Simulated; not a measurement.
# C7H12: one molecule under many settings

Aim: run C7H12 under a spread of inputs, and see what each costs and gives.

Computed with an electronic-structure code, Gaussian basis. Level: the settings change from run to run.

## 1. The relaxed structure

The geometry comes from an earlier relaxation with PBE0-D4 in a triple-zeta def2 set; it is a stationary point, not always the lowest conformer.

SMILES `CC1=CCCCC1`, 19 atoms, charge 0, spin multiplicity 1.

Atoms are counted from 1 here; the program's logs count them from 0.

Bond lengths: C1–C2 1.491 Å, C1–H8 1.096 Å, C1–H9 1.096 Å, C1–H10 1.092 Å, C2–C3 1.332 Å, C2–C7 1.501 Å, C3–C4 1.496 Å, C3–H11 1.086 Å, C4–C5 1.533 Å, C4–H12 1.099 Å, C4–H13 1.092 Å, C5–C6 1.539 Å, C5–H14 1.093 Å, C5–H15 1.093 Å, C6–C7 1.534 Å, C6–H16 1.093 Å, C6–H17 1.093 Å, C7–H18 1.099 Å and more. Angles: C2–C1–H8 111.0°, C2–C1–H9 111.0°, C2–C1–H10 111.6°, H8–C1–H9 106.5°, H8–C1–H10 108.3°, H9–C1–H10 108.2°, C1–C2–C3 124.1°, C1–C2–C7 118.8°, C3–C2–C7 117.0°, C2–C3–C4 119.3°, C2–C3–H11 120.8°, C4–C3–H11 119.9°, C3–C4–C5 110.7°, C3–C4–H12 109.6°, C3–C4–H13 111.3°, C5–C4–H12 109.1°, C5–C4–H13 110.0°, H12–C4–H13 106.1° and more.

## 2. r2SCAN/aug-cc-pVTZ

This run has unrestricted orbitals, atoms shaken by 0.08 Å.

Input file in.yaml:

```yaml
crystal:
  periodic: [false, false, false]
  atoms:
    - {symbol: C, position_ang: [2.066357, 0.095705, 1.386951]}
    - {symbol: C, position_ang: [0.830228, -0.078212, 0.404405]}
    - {symbol: C, position_ang: [1.083095, 0.050166, -0.893174]}
    - {symbol: C, position_ang: [-0.409108, -0.533741, -1.602910]}
    - {symbol: C, position_ang: [-1.546546, 0.315127, -1.033710]}
    - {symbol: C, position_ang: [-1.612085, 0.402548, 0.172353]}
    - {symbol: C, position_ang: [-0.349272, -0.364957, 1.023315]}
    - {symbol: H, position_ang: [1.858192, 1.090120, 1.992985]}
    - {symbol: H, position_ang: [2.203352, -0.640158, 1.942914]}
    - {symbol: H, position_ang: [3.103122, 0.452247, 0.795194]}
    - {symbol: H, position_ang: [1.886483, 0.037045, -1.348653]}
    - {symbol: H, position_ang: [-0.471971, -1.601303, -1.691194]}
    - {symbol: H, position_ang: [-0.080247, -0.140175, -2.711891]}
    - {symbol: H, position_ang: [-1.437241, 1.445210, -1.454023]}
    - {symbol: H, position_ang: [-2.378999, -0.006483, -1.856448]}
    - {symbol: H, position_ang: [-2.620673, 0.018711, 0.788660]}
    - {symbol: H, position_ang: [-1.592874, 1.303769, 0.841586]}
    - {symbol: H, position_ang: [-0.670514, -1.444041, 0.922647]}
    - {symbol: H, position_ang: [-0.435914, -0.362281, 2.117032]}
basis:
  gaussian: {orbitals: aug-cc-pVTZ}
magnetization: {spin_polarized: true, initial_magnetization: 0}
hamiltonian: {xc: {name: r2SCAN}}
output: {forces: true}
```

Launch:

```console
$ dft run in.yaml --threads 2 --pin off --events-out ev --progress --plain --max-ram 31744MiB --backend cuda --devices 0, --max-vram 18GiB
```

The log of the run, shortened:

```text
Functional definition: r2SCAN
  name "r2SCAN"
  cite "Furness, Kaplan, Ning, Perdew & Sun, J. Phys. Chem. Lett. 11, 8208 (2020) doi:10.1021/acs.jpclett.0c02405"
  cite "Furness, Kaplan, Ning, Perdew & Sun, J. Phys. Chem. Lett. 11, 9248 (2020) doi:10.1021/acs.jpclett.0c03077"
  parent r2scan
[...]
2147 factors; their error is unknown
[...]
mean field -7445.13968020 eV, -273.6038367505 hartree, gradient 6.7e-5 eV, S^2 0.000000; 0 other end points of the search recorded, 0 dependent functions left out
[...]
reference -7445.13971787 eV, -273.6038381347 hartree; 27, 27 occupied and 571, 571 virtual orbitals, 2147 factors
Total energy: -7445.13971787 eV, -273.6038381347 hartree
Atom 0 at     2.066357     0.095705     1.386951 Å, force    -0.198089    10.231783    -6.199569 eV/Å
Atom 1 at     0.830228    -0.078212     0.404405 Å, force     7.438634     1.374411     0.544994 eV/Å
Atom 2 at     1.083095     0.050166    -0.893174 Å, force   -12.248650    -3.079644     3.829433 eV/Å
Atom 3 at    -0.409108    -0.533741    -1.602910 Å, force     5.419941     4.382336    -3.527717 eV/Å
Atom 4 at    -1.546546     0.315127    -1.033710 Å, force     0.189518     1.332002   -20.877759 eV/Å
Atom 5 at    -1.612085     0.402548     0.172353 Å, force    -3.113347    -0.507524    23.006335 eV/Å
Atom 6 at    -0.349272    -0.364957     1.023315 Å, force    -6.032708    -2.668581     0.378749 eV/Å
Atom 7 at     1.858192     1.090120     1.992985 Å, force     0.311473    -2.081072    -0.633282 eV/Å
Atom 8 at     2.203352    -0.640158     1.942914 Å, force     1.316962    -6.506047     5.053084 eV/Å
Atom 9 at     3.103122     0.452247     0.795194 Å, force    -2.707591    -1.403750     1.341145 eV/Å
Atom 10 at     1.886483     0.037045    -1.348653 Å, force     7.631005     0.284283    -4.336565 eV/Å
Atom 11 at    -0.471971    -1.601303    -1.691194 Å, force    -0.227985    -0.480202     0.661894 eV/Å
Atom 12 at    -0.080247    -0.140175    -2.711891 Å, force    -1.696833    -1.165079     2.107719 eV/Å
Atom 13 at    -1.437241     1.445210    -1.454023 Å, force     0.320935    -2.292630     0.156180 eV/Å
Atom 14 at    -2.378999    -0.006483    -1.856448 Å, force     0.631621     0.476394     2.687240 eV/Å
Atom 15 at    -2.620673     0.018711     0.788660 Å, force     1.990742     0.014660    -1.680777 eV/Å
Atom 16 at    -1.592874     1.303769     0.841586 Å, force     0.154749     0.398075    -1.810526 eV/Å
Atom 17 at    -0.670514    -1.444041     0.922647 Å, force     0.620460     0.459054    -0.526601 eV/Å
Atom 18 at    -0.435914    -0.362281     2.117032 Å, force     0.199162     1.231532    -0.173978 eV/Å
Dipole moment:    -0.056894    -0.087096     0.099130 e Å
```

Wall time 8.5 s (1 × H100 (card shared with other runs) with 2 threads of AMD EPYC 7R13, shared host); peak host memory 1.4 GiB.

Largest force 23.222 eV/Å, dipole 0.69 D, ⟨S²⟩ 0.000.

## 3. B97/aug-cc-pVDZ

Set apart from the defaults: density fitting with def2-universal-jkfit.

Input file in.yaml:

```yaml
crystal:
  periodic: [false, false, false]
  atoms:
    - {symbol: C, position_ang: [2.053659, 0.181534, 1.369040]}
    - {symbol: C, position_ang: [0.909410, -0.102363, 0.457018]}
    - {symbol: C, position_ang: [0.995234, -0.103452, -0.872107]}
    - {symbol: C, position_ang: [-0.222886, -0.410884, -1.683600]}
    - {symbol: C, position_ang: [-1.431150, 0.378903, -1.167787]}
    - {symbol: C, position_ang: [-1.562970, 0.340684, 0.365423]}
    - {symbol: C, position_ang: [-0.428880, -0.429025, 1.053908]}
    - {symbol: H, position_ang: [1.838145, 1.040715, 2.013844]}
    - {symbol: H, position_ang: [2.244380, -0.666994, 2.035528]}
    - {symbol: H, position_ang: [2.969149, 0.390864, 0.812744]}
    - {symbol: H, position_ang: [1.936184, 0.114197, -1.369432]}
    - {symbol: H, position_ang: [-0.443913, -1.485847, -1.622540]}
    - {symbol: H, position_ang: [-0.059788, -0.195531, -2.741915]}
    - {symbol: H, position_ang: [-1.319579, 1.415593, -1.495378]}
    - {symbol: H, position_ang: [-2.342005, 0.002401, -1.641123]}
    - {symbol: H, position_ang: [-2.519833, -0.099883, 0.658136]}
    - {symbol: H, position_ang: [-1.566625, 1.362415, 0.753707]}
    - {symbol: H, position_ang: [-0.609412, -1.507289, 0.946291]}
    - {symbol: H, position_ang: [-0.439118, -0.226058, 2.128244]}
basis:
  gaussian: {orbitals: aug-cc-pVDZ, fitting: {mean_field: def2-universal-jkfit}}
hamiltonian: {xc: {name: B97}}
output: {forces: true}
```

Launch:

```console
$ dft run in.yaml --threads 2 --pin off --events-out ev --progress --plain --max-ram 31744MiB --backend cpu
```

The log of the run, shortened:

```text
Functional definition: B97
  name "B97"
  cite "Becke, J. Chem. Phys. 107, 8554 (1997) doi:10.1063/1.475007"
[...]
      + integral(e_c_pw_opposite_spin*poly(b97_u_opposite, cos0, cos1, cos2))
741 factors; integrals over basis functions are off by at most 2.3e-1 eV
[...]
mean field -7452.91925501 eV, -273.8897308513 hartree, gradient 5.0e-5 eV, S^2 0.000000; 0 other end points of the search recorded, 0 dependent functions left out
[...]
reference -7452.91933421 eV, -273.8897337620 hartree; 27, 27 occupied and 242, 242 virtual orbitals, 741 factors
Total energy: -7452.91933421 eV, -273.8897337620 hartree
Atom 0 at     2.053659     0.181534     1.369040 Å, force     0.165628     0.038825     0.106646 eV/Å
Atom 1 at     0.909410    -0.102363     0.457018 Å, force     0.032572     0.007854     0.432230 eV/Å
[...]
Atom 9 at     2.969149     0.390864     0.812744 Å, force     0.242071     0.055783    -0.129342 eV/Å
Atom 10 at     1.936184     0.114197    -1.369432 Å, force     0.240722     0.055481    -0.146392 eV/Å
Atom 11 at    -0.443913    -1.485847    -1.622540 Å, force    -0.060212    -0.259142    -0.003688 eV/Å
Atom 12 at    -0.059788    -0.195531    -2.741915 Å, force     0.042906     0.056979    -0.264620 eV/Å
Atom 13 at    -1.319579     1.415593    -1.495378 Å, force     0.019851     0.253291    -0.092311 eV/Å
Atom 14 at    -2.342005     0.002401    -1.641123 Å, force    -0.228481    -0.093405    -0.125060 eV/Å
Atom 15 at    -2.519833    -0.099883     0.658136 Å, force    -0.240790    -0.106193     0.079072 eV/Å
Atom 16 at    -1.566625     1.362415     0.753707 Å, force    -0.006408     0.250641     0.106420 eV/Å
Atom 17 at    -0.609412    -1.507289     0.946291 Å, force    -0.049186    -0.258836    -0.008111 eV/Å
Atom 18 at    -0.439118    -0.226058     2.128244 Å, force    -0.010627     0.047948     0.260068 eV/Å
Dipole moment:    -0.039960    -0.007923     0.046293 e Å
```

Run time: 14 s. Hardware: 2 threads of AMD EPYC 7R13, shared host.

Largest force 0.561 eV/Å, dipole 0.30 D.

## 4. B97/ANO-RCC-VTZP

Options: density fitting with cc-pVTZ-jkfit, finite nuclei, high accuracy.

in.yaml: that of step 3 with these lines changed.

```diff
@@ -23,4 +23,5 @@
 basis:
-  gaussian: {orbitals: aug-cc-pVDZ, fitting: {mean_field: def2-universal-jkfit}}
+  gaussian: {orbitals: ANO-RCC-VTZP, fitting: {mean_field: cc-pVTZ-jkfit}, nuclear_model: gaussian}
 hamiltonian: {xc: {name: B97}}
+accuracy: high
 output: {forces: true}
```

Launch:

```console
$ dft run in.yaml --threads 2 --pin off --events-out ev --progress --plain --max-ram 31744MiB --backend cuda --devices 0, --max-vram 18GiB
```

The log of the run, shortened:

```text
Functional definition: B97
  name "B97"
  cite "Becke, J. Chem. Phys. 107, 8554 (1997) doi:10.1063/1.475007"
[...]
      + integral(e_c_pw_opposite_spin*poly(b97_u_opposite, cos0, cos1, cos2))
913 factors; integrals over basis functions are off by at most 4.0e-1 eV
[...]
mean field -7458.01851592 eV, -274.0771252336 hartree, gradient 2.7e-8 eV, S^2 0.000000; 0 other end points of the search recorded, 0 dependent functions left out
[...]
reference -7458.01852071 eV, -274.0771254096 hartree; 27, 27 occupied and 351, 351 virtual orbitals, 913 factors
Total energy: -7458.01852071 eV, -274.0771254096 hartree
Relativity: scalar
Atom 0 at     2.053659     0.181534     1.369040 Å, force     0.228639     0.055328     0.168700 eV/Å
Atom 1 at     0.909410    -0.102363     0.457018 Å, force     0.050793    -0.000385    -0.000718 eV/Å
[...]
Atom 9 at     2.969149     0.390864     0.812744 Å, force     0.025385     0.006090     0.009434 eV/Å
Atom 10 at     1.936184     0.114197    -1.369432 Å, force    -0.000392    -0.000841    -0.015937 eV/Å
Atom 11 at    -0.443913    -1.485847    -1.622540 Å, force    -0.009415    -0.022844    -0.019321 eV/Å
Atom 12 at    -0.059788    -0.195531    -2.741915 Å, force     0.002845    -0.004661    -0.021824 eV/Å
Atom 13 at    -1.319579     1.415593    -1.495378 Å, force    -0.010843     0.017439    -0.014103 eV/Å
Atom 14 at    -2.342005     0.002401    -1.641123 Å, force    -0.020463    -0.000435    -0.012412 eV/Å
Atom 15 at    -2.519833    -0.099883     0.658136 Å, force    -0.023814     0.000620     0.008557 eV/Å
Atom 16 at    -1.566625     1.362415     0.753707 Å, force    -0.011262     0.017537     0.012347 eV/Å
Atom 17 at    -0.609412    -1.507289     0.946291 Å, force    -0.013270    -0.023306     0.016610 eV/Å
Atom 18 at    -0.439118    -0.226058     2.128244 Å, force    -0.010360    -0.007164     0.017514 eV/Å
Dipole moment:    -0.036245    -0.007672     0.046705 e Å
```

Wall time 15 s (1 × H100 (card shared with other runs) with 2 threads of AMD EPYC 7R13, shared host); peak host memory 1.5 GiB.

Largest force 0.351 eV/Å, dipole 0.29 D.

[end of part 1 of 2]
